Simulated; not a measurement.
# LuH2: stress in a strained cell, part 2 of 2

Aim: deform LuH2 (zz strain of +1 %) and compute stress, forces and field gradients with LAPW, PAW and all-electron datasets made for the crystal.

DFT LDA; a database cell (COD). «Crystal datasets» are all-electron PAW datasets made for this crystal.

## Step 5: All-electron PAW on datasets made for the crystal

Contents of input.yaml:

```yaml
crystal:
  lattice:
    - [0.0, 2.5165, 2.541665]
    - [2.5165, 0.0, 2.541665]
    - [2.5165, 2.5165, 0.0]
  atoms:
    - { symbol: Lu, position: [0.0, 0.0, 0.0] }
    - { symbol: H, position: [0.25, 0.25, 0.25] }
    - { symbol: H, position: [0.75, 0.75, 0.75] }
kpoints:
  mp_grid: { grid: [8, 8, 8] }
scf:
  occupations: { method: fermi_dirac, width: 0.02 }
hamiltonian:
  xc: lda
  pseudopotentials: { kind: all_electron, datasets: crystal }
output:
  forces: true
  stress: true
  eigenvalues: true
  efg: { contact_densities: true }
```

Started as:

```sh
> dft run input.yaml --threads 1 --pin off --max-ram 4096MiB --backend cpu --events-out ev --progress --plain --runs-dir out
```

Log:

```text
hamiltonian.pseudopotentials.datasets: crystal makes datasets for this crystal and solves the spheres of its atoms anew in each pass: cutoff 360.0 eV, the density's 1440.0 eV; for an error of 0.50 meV an atom under PBE, 1.5 meV for the cell; an energy difference from a run of another recipe may be off by several times the error for the cell, under r2SCAN by more, where some 0.1 meV an atom stays at smaller errors; H in spheres of 0.810 Å, 1 of its electrons in bands; Lu in spheres of 1.376 Å, 25 of its electrons in bands
band count auto-derived: 20 (N_el = 27.0; filled up to band 14; 18 by the electrons, moments and atoms)
Lu: output.efg is read without spin–orbit coupling, which moves field gradients at and beside such atoms by some per cent and up to a factor of two; PAW files take it under magnetization.noncollinear and magnetization.spin_orbit
Engine: dft
Pseudopotentials: kind: all_electron
Pseudopotential: Lu, paw, valence charge 25, recommended cutoff 360 eV (normal), Koelling and Harmon's equation, gaussian nucleus
Pseudopotential: H, paw, valence charge 1, recommended cutoff 360 eV (normal), Koelling and Harmon's equation, gaussian nucleus
Functional definition: SPW92
  exchange = slater_x
  correlation = pw_c
Crystal: 3 atoms, lattice volume = 32.192 Å³
Basis set: ecut = 360 eV, 531 PW (Γ)
Bands: 20, of which v1, the nominal top of the filled ones, is band 14 counted from 1 (13 counted from 0)
Symmetry: 16 space group operations
Space group: I4/mmm (ITA 139), of the structure as read, at distance tolerance 3.2e-5 Å
k-points: 59 of 512
Non-local potential: Lu, projectors of the file, l = 0: 2, l = 1: 2, l = 2: 1, l = 3: 2
Non-local potential: H, projectors of the file, l = 0: 1, l = 1: 1
PAW form: soft (Blöchl's): semilocal exchange-correlation on the pseudo side does not see the compensation charge
PAW one-centre angular grid: Lu, 590 points (default); XC on its mesh's 1827 points in the sphere
PAW one-centre angular grid: H, 110 points (default); XC on its mesh's 2089 points in the sphere
Initial density: superposition of atomic densities (neutral atoms: chi_scale 0, normalization atom)
Initial wavefunctions: pseudopotential atomic-orbital guess
Functional: x = slater, c = lda
iter 1 solved again at ethr=5.78e-3 eV; its pass at ethr=1.00e-1 eV (dr2=1.56e0 eV) is discarded
SCF iter   1: F=—  HF=-396037.846737 eV  |F-HF|=—  |Δ(HF+E_count)|=         —  Δρ=6.84e-2  dr2=1.53e0  ethr=5.78e-3  ⟨swp⟩=2.1  Hψ=5923  notcnv=0
preconditioner: auto → Kerker (q_TF=auto, 2.649 Å⁻¹)  [metal: Δε(μ)=0.026 eV  Ē_g=15.191 eV  σ=0.020 eV  W_gap=0.32  n_scr=14 (ndim 8)  ℏωp=32.7 eV  f_vac=0.000  D(μ)=1.80/eV (n_scr^D=14)]
SCF iter   2: F=—  HF=-396037.469061 eV  |F-HF|=—  |Δ(HF+E_count)|=   3.78e-1  Δρ=3.94e-2  dr2=5.53e-1  ethr=5.68e-3  ⟨swp⟩=2.2  Hψ=2373  notcnv=0  defer=3
iter 3 solved again at ethr=1.24e-4 eV; its pass at ethr=2.05e-3 eV (dr2=3.35e-2 eV) is discarded
SCF iter   3: F=—  HF=-396037.277433 eV  |F-HF|=—  |Δ(HF+E_count)|=   1.92e-1  Δρ=8.79e-3  dr2=3.33e-2  ethr=1.24e-4  ⟨swp⟩=2.1  Hψ=5431  notcnv=0  defer=4
SCF iter   4: F=—  HF=-396037.245452 eV  |F-HF|=—  |Δ(HF+E_count)|=   3.20e-2  Δρ=6.49e-3  dr2=1.08e-2  ethr=1.23e-4  ⟨swp⟩=3.2  Hψ=3164  notcnv=0  defer=5
SCF iter   5: F=—  HF=-396037.248704 eV  |F-HF|=—  |Δ(HF+E_count)|=   3.25e-3  Δρ=1.65e-3  dr2=8.26e-4  ethr=4.00e-5  ⟨swp⟩=3.1  Hψ=2498  notcnv=0
SCF iter   6: F=—  HF=-396037.249420 eV  |F-HF|=—  |Δ(HF+E_count)|=   7.16e-4  Δρ=4.74e-4  dr2=9.38e-5  ethr=3.06e-6  ⟨swp⟩=2.5  Hψ=2581  notcnv=0  defer=1
SCF iter   7: F=—  HF=-396037.249406 eV  |F-HF|=—  |Δ(HF+E_count)|=   1.36e-5  Δρ=2.27e-4  dr2=2.12e-5  ethr=3.48e-7  ⟨swp⟩=3.0  Hψ=2446  notcnv=0
SCF iter   8: F=—  HF=-396037.249404 eV  |F-HF|=—  |Δ(HF+E_count)|=   2.18e-6  Δρ=7.19e-5  dr2=2.79e-6  ethr=7.84e-8  ⟨swp⟩=2.0  Hψ=1991  notcnv=0
SCF iter   9: F=—  HF=-396037.249403 eV  |F-HF|=—  |Δ(HF+E_count)|=   7.29e-7  Δρ=2.47e-5  dr2=3.25e-7  ethr=1.03e-8  ⟨swp⟩=2.2  Hψ=1998  notcnv=0
SCF iter  10: F=-396037.249403 eV  HF=-396037.249403 eV  |F-HF|=1.53e-8  |Δ(HF+E_count)|=   1.09e-7  Δρ=3.37e-6  dr2=6.57e-9  ethr=1.20e-9  ⟨swp⟩=3.0  Hψ=2117  notcnv=0
SCF 1 converged in 10 iterations: F = -396037.249405 eV  dr2 = 6.57e-9
  Residual-converged pass: ⟨swp⟩=3.0  Hψ=2407  notcnv=0  max |occ|·‖R‖ = 6.3e-6 eV (tolerance 6.5e-6 eV)  dr2=6.45e-9  dr2_onsite=1.57e-8  max |Δocc| = 1.2e-11
SCF converged after 10 iterations
Free energy (F): -396037.249405 eV
Harris-Foulkes:  -396037.249405 eV  (|F-HF|=1.53e-8)
Internal energy: -396037.246587 eV  (E = F + TS)
E sigma→0 (E₀):  -396037.247996 eV
Entropy (-TS):   -0.002817 eV (-0.939 meV/atom)
Past the cutoff: the bands carry plane waves up to 1.75 times it, of which those up to 1.5 times it add -0.000187 eV an atom, each by itself; the spheres take 0.000088 eV an atom off the energy for waves past 1.75 times it
By the cutoff:   a pressure is off by up to 0.006 GPa (1.2 times the spheres' own share and the shells' term, over an atom's volume, and 0.004 GPa: a bound that held against runs at twice the plane waves)
Past the cutoffs: a stress includes 0.0010 GPa for waves and charges beyond them, in addition to the slope of what the spheres take
In the spheres:  the bands' charges fall short by 7.0e-7 e at most (sound up to 1e-3)
Fermi energy:    14.043491 eV
--- Per-component energies (eV) ---
  The terms above E_closure are by the made datasets' own strengths, without shells solved beside the bands.
--- Forces (eV/Å), atoms counted from 1 ---
  atom   1  Lu    -0.00000000     0.00000000    -0.00000000
  atom   2  H      0.00000000     0.00000000     0.00000000
  atom   3  H      0.00000000     0.00000000     0.00000000
  max |Σ_I F_I| component: 1.73e-18 eV/Å
--- Stress (GPa, compression-positive) ---
       -7.578605       0.000000       0.000000
        0.000000      -7.578605       0.000000
        0.000000       0.000000      -7.379880
  P = ⅓ Tr σ = -7.5124 GPa (-75.124 kbar)
--- PAW observables at the nuclei: V_zz in 10²¹ V/m², potentials from the cell's mean, atoms counted from 1 ---
  atom   1  Lu V_zz =    -0.270328   η = 0.0000   by run symmetry: allowed
            electrostatic potential = -13862.849703 V   contact ρ = 6935313.715130 e/Å³
  atom   2  H  V_zz =    +0.005179   η = 0.0000   by run symmetry: allowed
            electrostatic potential = -47.486100 V   contact ρ = 2.748918 e/Å³
  atom   3  H  V_zz =    +0.005179   η = 0.0000   by run symmetry: allowed
            electrostatic potential = -47.486100 V   contact ρ = 2.748918 e/Å³
--- Band table (eV; the first three rows and the last of 59) ---
  k-point 0: bands = ["-42.1653", "-12.7049", "-12.7049", "-12.7011", "4.7740", "8.6961", "8.9797", "8.9797", "8.9814", "9.0459", "9.0475", "9.0475", "13.6175", "15.2492", "15.3180", "15.3180", "17.9931", "18.1212"]
  k-point 1: bands = ["-42.1622", "-12.7692", "-12.7126", "-12.7108", "5.1291", "8.6967", "8.9782", "8.9856", "8.9867", "9.0353", "9.0364", "9.0474", "12.3080", "15.4555", "15.5067", "17.0044", "17.8024", "17.9103"]
  k-point 2: bands = ["-42.1549", "-12.9228", "-12.7312", "-12.7310", "6.0493", "8.7021", "8.9786", "8.9954", "8.9961", "9.0154", "9.0179", "9.0482", "10.9627", "15.6482", "15.7267", "17.8764", "17.9227", "18.9785"]
  k-point 58: bands = ["-42.1383", "-13.1187", "-12.8443", "-12.8443", "8.7730", "8.8201", "8.9810", "8.9881", "8.9881", "9.0104", "9.0204", "9.0204", "10.0241", "11.6600", "19.7630", "19.8410", "19.8410", "20.5210"]
```

Run time: 8.4 s. Hardware: 1 thread of Intel Xeon Platinum 8488C (Sapphire Rapids), shared host; peak memory 0.56 GiB.

Result: pressure -7.51 GPa; no gap; Vzz Lu1 -0.27 (η = 0.00), H2 0.01 (η = 0.00) (10²¹ V/m²).

## Step 6: Side by side

Stress (GPa, compression positive):

| method | xx | yy | zz | yz | xz | xy |
| --- | --- | --- | --- | --- | --- | --- |
| LAPW | -7.58 | -7.58 | -7.38 | 0.00 | 0.00 | 0.00 |
| PAW | -7.56 | -7.56 | -7.37 | 0.00 | 0.00 | 0.00 |
| crystal datasets | -7.58 | -7.58 | -7.38 | 0.00 | 0.00 | 0.00 |

```
          method  pressure (GPa)  Vzz Lu1 (10²¹ V/m²)  Vzz H2 (10²¹ V/m²)  SCF cycles, by the record's count
            LAPW           -7.51                    –                   –                                  9
             PAW           -7.50                -0.26                0.00                                  8
crystal datasets           -7.51                -0.27                0.01                                 10
```

## Step 7: What came out

This closing draws on all 2 parts.

```
                                 quantity                                              value
                                 pressure  LAPW -7.51, PAW -7.50, crystal datasets -7.51 GPa
largest shear or deviatoric stress (LAPW)                                           0.13 GPa
```

What this shows: The largest part of the stress beyond the pressure is 0.13 GPa in size, in the zz component; the atoms are carried along and not relaxed. No run of the undeformed cell stands beside it, so pressure and stress hold what the given cell had before the change, as far as its symmetry allows. PAW: stress within 0.02 GPa of LAPW. Crystal datasets: stress within 0.01 GPa of LAPW. Spin-orbit coupling is left out, though the cell holds Lu; in elements this heavy it can shift bands and gaps by tenths of an eV.
